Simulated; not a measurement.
# NiBi (P6_3/mmc): cell relaxations under several functionals in Python

A script is to give cell relaxations under several functionals; the system is NiBi (P6_3/mmc).

Program: the Python package of the program. The levels of theory stand in the script. These are calculated values, not measurements.

**1. Starting point**

Symmetry: P6_3/mmc, No. 194, hexagonal system. The conventional cell has a = 4.118 Å, b = 4.118 Å, c = 5.244 Å, α = 90.00°, β = 90.00°, γ = 120.00°. Around Ni (site symmetry -3m) lie 2 Ni at 2.62 Å and 6 Bi at 2.71 Å. Bi (site symmetry -6m2) is surrounded by 6 Ni at 2.71 Å.

The script holds or builds the structure itself.

**2. The script**

nibi_lattice.py reads:

```python
# -*- coding: utf-8 -*-
"""How the lattice of NiBi depends on the functional."""

import logging
import sys

import dft
import numpy as np

logging.basicConfig(stream=sys.stdout, format="%(name)s: %(message)s")
logger = logging.getLogger("calc")
logger.setLevel(logging.INFO)

def edges_and_angles(cell):
    cell = np.asarray(cell)
    a, b, c = np.linalg.norm(cell, axis=1)
    cosines = cell[1] @ cell[2] / (b * c), cell[0] @ cell[2] / (a * c), cell[0] @ cell[1] / (a * b)
    return (a, b, c, *np.degrees(np.arccos(cosines)))


def main():
    system = (
        dft.Lattice.from_parameters(4.117938, 4.117938, 5.24381, alpha=90, beta=90, gamma=120)
        .space_group(194)
        .atom("Ni", [0.0, 0.0, 0.5])
        .atom("Bi", [1 / 3, 2 / 3, 0.25])
        .moments(Ni=2.0)
    )

    job = system.calculation()
    job = job.occupations("fermi_dirac", width=0.15)
    job = job.spin("collinear")
    job = job.basis(650)
    job = job.kpoints(8, 8, 6)
    job = job.relax(cell=True, force_tolerance=0.005, max_steps=60)

    levels = [("r2scan", "none"), ("blyp", "d3bj"), ("lda", "none")]
    logger.info("level            a       b       c    alpha   beta  gamma  V/atom  steps")
    for name, dispersion in levels:
        seen = []
        run = job.functional(name, dispersion=dispersion).session().plan()
        result = run.execute(on_event=lambda e: seen.append(e) if e["event"] == "relax_step" else None)
        cell = result.lattice.cell_ang
        label = name if dispersion == "none" else f"{name}+{dispersion}"
        print("{:13s} {:7.4f} {:7.4f} {:7.4f} {:6.2f} {:6.2f} {:6.2f}".format(label, *edges_and_angles(cell)), f"{abs(np.linalg.det(cell)) / len(result.lattice.sites):7.3f} {len(seen):5d}")


if __name__ == "__main__":
    main()
```

**3. What the engine is handed**

The package turns the script's settings into the engine's input (first run):

```yaml
crystal:
  lattice:
    a: 4.117938
    b: 4.117938
    c: 5.24381
    alpha: 90.0
    beta: 90.0
    gamma: 120.0
  space_group: 194
  atoms:
    - { symbol: Ni, position: [0.0, 0.0, 0.5] }
    - { symbol: Bi, position: [0.3333333333333333, 0.6666666666666666, 0.25] }
basis:
  ecutwfc: 650.0
kpoints:
  mp_grid:
    grid: [8, 8, 6]
hamiltonian:
  xc: r2scan
  dispersion: none
magnetization:
  spin_polarized: true
  per_species:
    Ni: 2.0
scf:
  occupations:
    method: fermi_dirac
    width: 0.15
relax:
  f_tol: 0.005
  max_steps: 60
  cell: {}
```

**4. Running it**

On the command line:

```
> python nibi_lattice.py
```

The log of the run:

```text
calc: level            a       b       c    alpha   beta  gamma  V/atom  steps
RunWarning: the starting moments were not kept: the SCF closed with an absolute magnetisation of 4.7e-6 μB, where they sum to 4 μB in size (2 sites). That is at most 0.1 of that sum. Measured as dr2_m measures the in/out step, that magnetisation stands [...]
r2scan         4.1243  4.1243  5.2341  90.00  90.00 120.00  19.276     4
blyp+d3bj      4.1100  4.1100  5.2866  90.00  90.00 120.00  19.334     5
lda            4.0647  4.0647  5.1235  90.00  90.00 120.00  18.327     6
```

(Warnings from the package without file and line, shortened, repeats left out.)

Wall time 9.8 min (1 thread of Arm Neoverse V2, shared host); peak memory 0.95 GiB.

**5. Inputs of later runs**

The engine's inputs for the other runs:

Run 2, against run 1:

```diff
@@ -19,2 +19,2 @@
-  xc: r2scan
-  dispersion: none
+  xc: blyp
+  dispersion: d3bj
```

Run 3, against run 1:

```diff
@@ -19 +19 @@
-  xc: r2scan
+  xc: lda
```

**6. The runs side by side**

One row for each of the 3 runs:

```
run  functional  dispersion  energy (eV/atom)  final volume (Å³/atom)  pressure (GPa)  SCF cycles in all  CPU time (s)
  1      r2scan        none        -9128.1744                   19.28            0.01                 59           270
  2        blyp        d3bj        -9137.9472                   19.33            0.00                 44           140
  3         lda        none        -8929.7083                   18.33            0.00                 61           180
```

Energies are free energies F = E - TS of the smeared occupations. Totals under unlike functionals or potentials can't be compared directly.

**7. How the relaxation of run 1 went**

Step by step:

| step | energy from step 1 (eV/cell) | largest force component (eV/Å) | pressure (GPa) | volume (Å³) |
| --- | --- | --- | --- | --- |
| 1 | 0.0000 | 0.0000 | 0.14 | 77.01 |
| 2 | -0.0001 | 0.0000 | -0.11 | 77.20 |
| 3 | -0.0001 | 0.0000 | 0.01 | 77.10 |
| 4 | -0.0001 | 0.0000 | 0.01 | 77.10 |

Step 1 is the start. Step 4 repeats the geometry before it on a plane-wave basis chosen anew for that cell, so its energy need not be comparable with the rows above.

|  | before | after | change |
| --- | --- | --- | --- |
| a (Å) | 4.118 | 4.124 | +0.2 % |
| b (Å) | 4.118 | 4.124 | +0.2 % |
| c (Å) | 5.244 | 5.234 | -0.2 % |
| volume (Å³/atom) | 19.25 | 19.28 | +0.1 % |
| shortest distance (Å) | 2.622 | 2.617 | -0.2 % |
| space group (0.01 Å) | P6_3/mmc | P6_3/mmc | same |

The run keeps the 24 symmetry operations of the start, so it could not have lowered the symmetry.

**8. Path of the relaxation of run 3**

The steps of the relaxation:

| step | E - E(step 1) (eV/cell) | largest force component (eV/Å) | pressure (GPa) | volume (Å³) |
| --- | --- | --- | --- | --- |
| 1 | 0.0000 | 0.0000 | -5.05 | 77.01 |
| 2 | -0.0364 | 0.0000 | 3.79 | 71.10 |
| 3 | -0.0625 | 0.0000 | -0.34 | 73.52 |
| 4 | -0.0630 | 0.0000 | -0.04 | 73.34 |
| 5 | -0.0631 | 0.0000 | 0.00 | 73.31 |
| 6 | -0.0627 | 0.0000 | 0.00 | 73.31 |

Step 1 is the start. Step 6 repeats the geometry before it on a plane-wave basis chosen anew for that cell, so its energy need not be comparable with the rows above.

|  | before | after | change |
| --- | --- | --- | --- |
| a (Å) | 4.118 | 4.065 | -1.3 % |
| b (Å) | 4.118 | 4.065 | -1.3 % |
| c (Å) | 5.244 | 5.124 | -2.3 % |
| volume (Å³/atom) | 19.25 | 18.33 | -4.8 % |
| shortest distance (Å) | 2.622 | 2.562 | -2.3 % |
| space group (0.01 Å) | P6_3/mmc | P6_3/mmc | same |

Forces and stress were held to the start's 24 operations: a distortion of lower symmetry was not tested.

**9. Outcome**

| quantity | value |
| --- | --- |
| runs compared | 3 |
| relaxed volume | 18.33 (lda) to 19.33 Å³/atom (blyp d3bj) |

From smallest to largest: LDA (18.33 Å³ an atom, -4.8 % against the start), r2SCAN (19.28 Å³ an atom, +0.1 % against the start) and BLYP+D3BJ (19.33 Å³ an atom, +0.4 % against the start). The spread is 5.5 % in volume. In run 1, the volume grew by 0.1 % over 2 moves, and the space group stayed P6_3/mmc. In run 3, over 4 moves the cell shrank by 4.8 % in volume, and the space group stayed P6_3/mmc. Notes:
- The SCF didn't keep the moments it started from (some shrank, vanished or turned); what is printed is the state reached.
- Forces vanish by symmetry, so the ions can't move, and the end may be a saddle.
- BLYP and dispersion corrections can be off by several per cent in the lattices of metals, and by several GPa in the pressure at a fixed cell.
- Spin-orbit coupling, which matters for elements this heavy, is left out.
- r2SCAN tends to overestimate the moments of itinerant magnets.
- This cell is a computed structure, which may not be the phase found in nature. The starting moments were not kept in at least one run, so it stands on a weaker or other magnetic state than the one typed.
